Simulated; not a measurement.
# LuAl2Ge2 (P-3m1): exact exchange against the cheap answer

Aim: see how the gap and pressure of LuAl2Ge2 (P-3m1) move with the amount and range of exact exchange, and what each run costs.

Computed with an electronic-structure code (DFT at several levels, plane waves, PAW, unless a step's input says otherwise).

3 further runs of the same task are left out: 1 for a known fault of the program, 1 that didn't finish, 1 set aside as unsound or not needed. Runs told in other sessions of the task aren't counted.

## 1. The starting structure

The structure is trigonal, space group P-3m1 (No. 164). The conventional cell has a = 4.212 Å, b = 4.212 Å, c = 6.452 Å, α = 90.00°, β = 90.00°, γ = 120.00°. Around Lu (site symmetry -3m) lie 6 Ge at 2.91 Å and 6 Al at 3.33 Å. Al (site symmetry 3m) is surrounded by 4 Ge at 2.52 to 2.57 Å. Ge (site symmetry 3m) is surrounded by 4 Al at 2.52 to 2.57 Å and 3 Lu at 2.91 Å.

As a file:

```cif
data_structure
_symmetry_space_group_name_H-M 'P-3m1'
_symmetry_Int_Tables_number 164
_cell_length_a 4.2122
_cell_length_b 4.2122
_cell_length_c 6.4521
_cell_angle_alpha 90.000
_cell_angle_beta 90.000
_cell_angle_gamma 120.000
_cell_volume 99.14
loop_
_atom_site_label
_atom_site_type_symbol
_atom_site_symmetry_multiplicity
_atom_site_Wyckoff_symbol
_atom_site_fract_x
_atom_site_fract_y
_atom_site_fract_z
_atom_site_occupancy
Lu1 Lu 1 a 0.00000 0.00000 0.00000 1
Al1 Al 2 d 0.33333 0.66667 0.64743 1
Ge1 Ge 2 d 0.33333 0.66667 0.24870 1
```

At PBE, an earlier run found 2.42 GPa for this cell of 19.828 Å³/atom (6×6×4 mesh), no gap.

The cell stays fixed from here on.

Levels to run, all on a 6×6×4 mesh: PBE; Hartree–Fock. Hardware: 8 threads of Arm Neoverse V2, shared host.

## 2. PBE

Contents of input.yaml:

```yaml
crystal:
  lattice:
    - [4.2122050381, 1.0e-10, 0.0]
    - [-2.1061025191, 3.6478765689, 0.0]
    - [0.0, 0.0, 6.4520535346]
  atoms:
    - { symbol: Lu, position: [0.0, 0.0, 0.0] }
    - { symbol: Al, position: [0.3333333333, 0.6666666667, 0.6474324115] }
    - { symbol: Al, position: [0.6666666667, 0.3333333333, 0.3525675885] }
    - { symbol: Ge, position: [0.3333333333, 0.6666666667, 0.2486995874] }
    - { symbol: Ge, position: [0.6666666667, 0.3333333333, 0.7513004126] }
basis:
  ecutwfc: 420
  ecutrho_ratio: 4
kpoints:
  mp_grid: { grid: [6, 6, 4] }
hamiltonian:
  xc: pbe
scf:
  occupations: { method: gaussian, width: 0.05 }
output:
  forces: true
  stress: true
  eigenvalues: true
  populations: true
  hubbard: { sites: [{ species: Lu, l: f }] }
  write_density: true
  write_potential: true
  elf: true
  volumetric_format: npy
```

Launch:

```bash
$ dft run input.yaml --threads 8 --pin off --max-ram 12288MiB --backend cpu --events-out ev --progress --plain --runs-dir out
```

What it wrote:

```text
Warning: RAYON_NUM_THREADS=8 ignored (pool sized by the plan → 8); use --threads N
Lu: projections on atomic orbitals take those of the free atom [Kr 4d10] 4f14 5s2 5p6 5d1 6s2, of charge +0.00 (hamiltonian.pseudopotentials.projection_atoms); the dataset's partial waves leave at most 5.1e-5 of an orbital's norm unspanned inside its sphere
Engine: dft, aarch64-unknown-linux-gnu
Pseudopotentials: kind: paw
Pseudopotential: Lu, paw, valence charge 25, recommended cutoff 420 eV (normal), Lu.paw
Pseudopotential: Al, paw, valence charge 3, recommended cutoff 420 eV (normal), Al.paw
Pseudopotential: Ge, paw, valence charge 14, recommended cutoff 420 eV (normal), Ge.paw
Functional definition: PBE
  parameter kappa = 0.804
  parameter beta = 0.06672455060314922
  exchange = pbe_x(kappa = kappa, mu = beta*pi^2/3)
  correlation = pbe_c(beta = beta)
Crystal: 5 atoms, lattice volume = 99.140 Å³
Basis set: ecut = 420 eV, 1923 PW (Γ), exchange–correlation on 60×60×90 points (8 copies of the dense FFT grid, shifted against one another)
Bands: 36, of which v1, the nominal top of the filled ones, is band 30 counted from 1 (29 counted from 0)
Symmetry: 12 space group operations
Space group: P-3m1 (ITA 164), of the structure as read, at distance tolerance 4.6e-5 Å
k-points: 24 of 144
Non-local potential: Lu, projectors of the file, l = 0: 3, l = 1: 2, l = 2: 2, l = 3: 3
Non-local potential: Al, projectors of the file, l = 0: 2, l = 1: 2, l = 2: 1
Non-local potential: Ge, projectors of the file, l = 0: 2, l = 1: 2, l = 2: 3, l = 3: 1
PAW form: soft (Blöchl's): semilocal exchange-correlation on the pseudo side does not see the compensation charge
PAW one-centre angular grid: Lu, 590 points (default); XC on 64 Gauss nodes
PAW one-centre angular grid: Al, 110 points (default); XC on 64 Gauss nodes
PAW one-centre angular grid: Ge, 590 points (default); XC on 64 Gauss nodes
Initial density: superposition of atomic densities (neutral atoms: chi_scale 0, normalization atom), corrected by the library's trained network
Initial wavefunctions: pseudopotential atomic-orbital guess
Functional: x = pbe(κ = 0.804, μ = 0.2195149727645171), c = pbe(β = 0.06672455060314922)
SCF iter   1: F=—  HF=-24399.108966 eV  |F-HF|=—  |Δ(HF+E_count)|=         —  Δρ=1.66e-3  dr2=6.54e-3  ethr=1.77e-3  ⟨swp⟩=8.0  Hψ=4135  notcnv=0
preconditioner: auto → Resta (q_TF=auto, 2.502 Å⁻¹)  ε∞=3.9  [insulator: Δε(μ)=0.102 eV  Ē_g=16.603 eV  σ=0.050 eV  W_gap=0.85  n_scr=22 (ndim 8)  ℏωp=28.2 eV  f_vac=0.005  D(μ)=1.33/eV (n_scr^D=2)  ε∞_Penn≈3.9]
SCF iter   2: F=—  HF=-24399.105586 eV  |F-HF|=—  |Δ(HF+E_count)|=   3.38e-3  Δρ=9.38e-4  dr2=1.28e-3  ethr=1.11e-5  ⟨swp⟩=3.0  Hψ=2072  notcnv=0  defer=18
SCF iter   3: F=—  HF=-24399.105525 eV  |F-HF|=—  |Δ(HF+E_count)|=   6.06e-5  Δρ=5.95e-4  dr2=3.65e-4  ethr=2.17e-6  ⟨swp⟩=3.0  Hψ=1655  notcnv=0  defer=18
SCF iter   4: F=—  HF=-24399.105274 eV  |F-HF|=—  |Δ(HF+E_count)|=   2.51e-4  Δρ=1.88e-4  dr2=4.98e-5  ethr=6.19e-7  ⟨swp⟩=3.0  Hψ=2059  notcnv=0  defer=18
SCF iter   5: F=—  HF=-24399.105235 eV  |F-HF|=—  |Δ(HF+E_count)|=   3.91e-5  Δρ=5.08e-5  dr2=2.03e-6  ethr=8.43e-8  ⟨swp⟩=2.0  Hψ=1423  notcnv=0  defer=18
SCF iter   6: F=—  HF=-24399.105236 eV  |F-HF|=—  |Δ(HF+E_count)|=   3.96e-7  Δρ=1.41e-5  dr2=1.76e-7  ethr=3.45e-9  ⟨swp⟩=2.1  Hψ=1470  notcnv=0  defer=18
SCF iter   7: F=-24399.105236 eV  HF=-24399.105236 eV  |F-HF|=4.02e-9  |Δ(HF+E_count)|=   9.17e-8  Δρ=4.21e-6  dr2=1.08e-8  ethr=1.69e-10  ⟨swp⟩=16.1  Hψ=8836  notcnv=0
SCF 1 converged in 7 iterations: F = -24399.105236 eV  dr2 = 1.08e-8
SCF converged after 7 iterations
Free energy (F): -24399.105236 eV
Harris-Foulkes:  -24399.105236 eV  (|F-HF|=4.02e-9)
Internal energy: -24399.103273 eV  (E = F + TS)
E sigma→0 (E₀):  -24399.104254 eV
Entropy (-TS):   -0.001963 eV (-0.393 meV/atom)
Fermi energy:    11.349686 eV
--- Per-component energies (eV) ---
  E_band       = -274.432897
  E_kinetic    = 690.792830
  E_local      = -13144.071878  (includes V_loc(G=0)·N_el)
  E_nonlocal   = 1433.593057
  E_hartree    = 5737.205508
  E_xc         = -451.231946
  E_vxc        = -448.812909  (∫ρ·V_xc dr)
  E_paw        = -12348.310385  (= ΣΔE_a)
  E_vpaw       = -280.350690  (= ΣTr[D̂ρ^β])
  E_aug_tail   = 0.000672  (compensation charges beyond the density's cutoff)
  E_ewald      = -6317.081131
  E_smearing   = -0.001963  (= −TS)
  E_closure    = 0.000000  (closes the sum)
  Σ components = -24399.105236   (vs F -24399.105236, Δ=0.00e0)
--- Forces (eV/Å), atoms counted from 1 ---
  atom   1  Lu     0.00000000    -0.00000000     0.00000000
  atom   2  Al    -0.00000000     0.00000000    -0.00430221
  atom   3  Al     0.00000000    -0.00000000     0.00430221
  atom   4  Ge     0.00000000     0.00000000     0.00482196
  atom   5  Ge     0.00000000    -0.00000000    -0.00482196
  max |Σ_I F_I| component: 4.63e-18 eV/Å
--- Stress (GPa, compression-positive) ---
        2.441935       0.000000      -0.000000
        0.000000       2.441935       0.000000
       -0.000000       0.000000       2.369627
  P = ⅓ Tr σ = 2.4178 GPa (24.178 kbar)
--- Band table (eV; the first three rows and the last of 24) ---
  k-point 0: bands = ["-45.6422", "-16.3511", "-16.3383", "-16.3383", "-13.3793", "-13.3793", "-13.3672", "-13.3672", "-13.3561", "-13.3544", "-13.3468", "-13.3468", "-13.3417", "-13.3417", "-0.7594", "1.6359", "4.8135", "5.5473", "5.5531", "5.5531", "5.5794", "5.5811", "5.5811", "5.5918", "8.4785", "8.4785", "10.3657", "10.7912", "10.7912", "11.8154", "11.9074", "11.9074", "12.0616", "12.9720", "12.9720", "12.9755"]
  k-point 1: bands = ["-45.6422", "-16.3512", "-16.3383", "-16.3383", "-13.3782", "-13.3782", "-13.3680", "-13.3680", "-13.3562", "-13.3543", "-13.3466", "-13.3466", "-13.3422", "-13.3422", "-0.5599", "1.0722", "5.4468", "5.5518", "5.5518", "5.5632", "5.5814", "5.5814", "5.5918", "5.8512", "8.6684", "8.6684", "9.8403", "10.1514", "10.1514", "10.6125", "11.7446", "11.7446", "12.0915", "13.4433", "13.4433", "14.2763"]
  k-point 2: bands = ["-45.6422", "-16.3513", "-16.3383", "-16.3383", "-13.3769", "-13.3769", "-13.3690", "-13.3690", "-13.3562", "-13.3542", "-13.3462", "-13.3462", "-13.3428", "-13.3428", "-0.1791", "0.4217", "5.5056", "5.5506", "5.5506", "5.5660", "5.5816", "5.5816", "5.5918", "7.5182", "7.8544", "9.0758", "9.0758", "9.4595", "9.4595", "10.7401", "11.5560", "11.5560", "11.8861", "14.3784", "14.3784", "14.4529"]
  k-point 23: bands = ["-45.6410", "-16.3765", "-16.3765", "-16.3427", "-13.3748", "-13.3746", "-13.3746", "-13.3677", "-13.3536", "-13.3536", "-13.3448", "-13.3444", "-13.3419", "-13.3419", "1.6937", "1.6937", "4.7752", "4.7752", "5.5509", "5.5738", "5.5738", "5.5761", "5.5852", "5.5864", "5.5864", "6.4466", "6.7382", "9.0287", "9.0287", "11.8904", "11.8904", "13.1747", "14.5305", "14.8592", "14.8592", "15.1001"]
--- Löwdin populations: 5 sites ---
  site symbol       q [e]
     0     Lu     24.6537
     1     Al      2.6769
     2     Al      2.6769
     3     Ge     14.4259
     4     Ge     14.4259
  spilling = 0.002385 (of n_electrons = 59.000000)
--- Occupation matrices: 1 shell (Löwdin-built; ε = 2.00e-2, provisional) ---
  Lu0 f_4F: site group D3d (-3m)
  Lu0 f_4F -      Tr n = 6.9953  λ = 0.999 0.999 0.999 0.999 0.999 1.000 1.000  [7× z3 0.14 Eu(0.57)]
  Tr n, λ and their labels are of the run-group-symmetrised matrices; stabiliser: 24 of 24 elements of G0×{1,Θ} (closed), max defect 7.7e-15 at τ = 4.2e-3
```

It took 1.3 s on 8 threads of Arm Neoverse V2, shared host; peak memory 0.56 GiB.

Result: volume 19.828 Å³/atom, pressure 2.42 GPa, metallic.

Density in a lattice plane of the grid's cell (edges 4.21 and 6.45 Å, at 0.333 of the third edge), which holds Al and Ge.

Ten even steps from '0' (0.07 e/Å³) to '9' (42.64 e/Å³):
```
0000000000000000
0000000000000000
0000000000000000
0000000000341000
0000000002893000
0000000000231000
0000000000000000
0000000000000000
0000000000000000
0000000000000000
0000000000000000
0000000000000000
0000000000000000
0000000000000000
0000000000000000
0000000000000000
0000000000000000
0000000000000000
0000000000000000
0000000000000000
```
Columns run along the first of these edges and rows up along the second, over one cell in 16 and 20 even steps from the bottom left corner. Atoms in the plane (fractional): Al at (0.67, 0.35), Ge at (0.67, 0.75).

ELF in the same plane.

Values, 12 rows by 8 columns:
```
0.16 0.07 0.08 0.27 0.59 0.54 0.56 0.53
0.50 0.25 0.30 0.58 0.45 0.20 0.28 0.51
0.64 0.49 0.54 0.62 0.32 0.04 0.05 0.43
0.60 0.45 0.50 0.61 0.40 0.19 0.26 0.47
0.39 0.28 0.31 0.44 0.60 0.61 0.61 0.56
0.27 0.24 0.24 0.32 0.60 0.80 0.76 0.49
0.39 0.34 0.35 0.42 0.32 0.06 0.09 0.42
0.60 0.49 0.51 0.64 0.35 0.16 0.06 0.58
0.64 0.54 0.57 0.67 0.62 0.18 0.30 0.68
0.50 0.47 0.48 0.50 0.47 0.39 0.41 0.48
0.16 0.16 0.15 0.18 0.21 0.21 0.21 0.20
0.08 0.10 0.08 0.09 0.27 0.41 0.38 0.20
```
Columns run along the first of these edges and rows up along the second, over one cell in 8 and 12 even steps from the bottom left corner. Atoms in the plane (fractional): Al at (0.67, 0.35), Ge at (0.67, 0.75).

Both are smooth fields of the valence electrons: close to the nuclei they are not physical.

Maxima of ELF outside the ion cores: 0.83 on the Al–Ge line, 1.1 Å from Al; 0.62 beside Ge, off the lines to its neighbours, 1.3 Å from Ge.

(Part 1 of 2 ends here.)
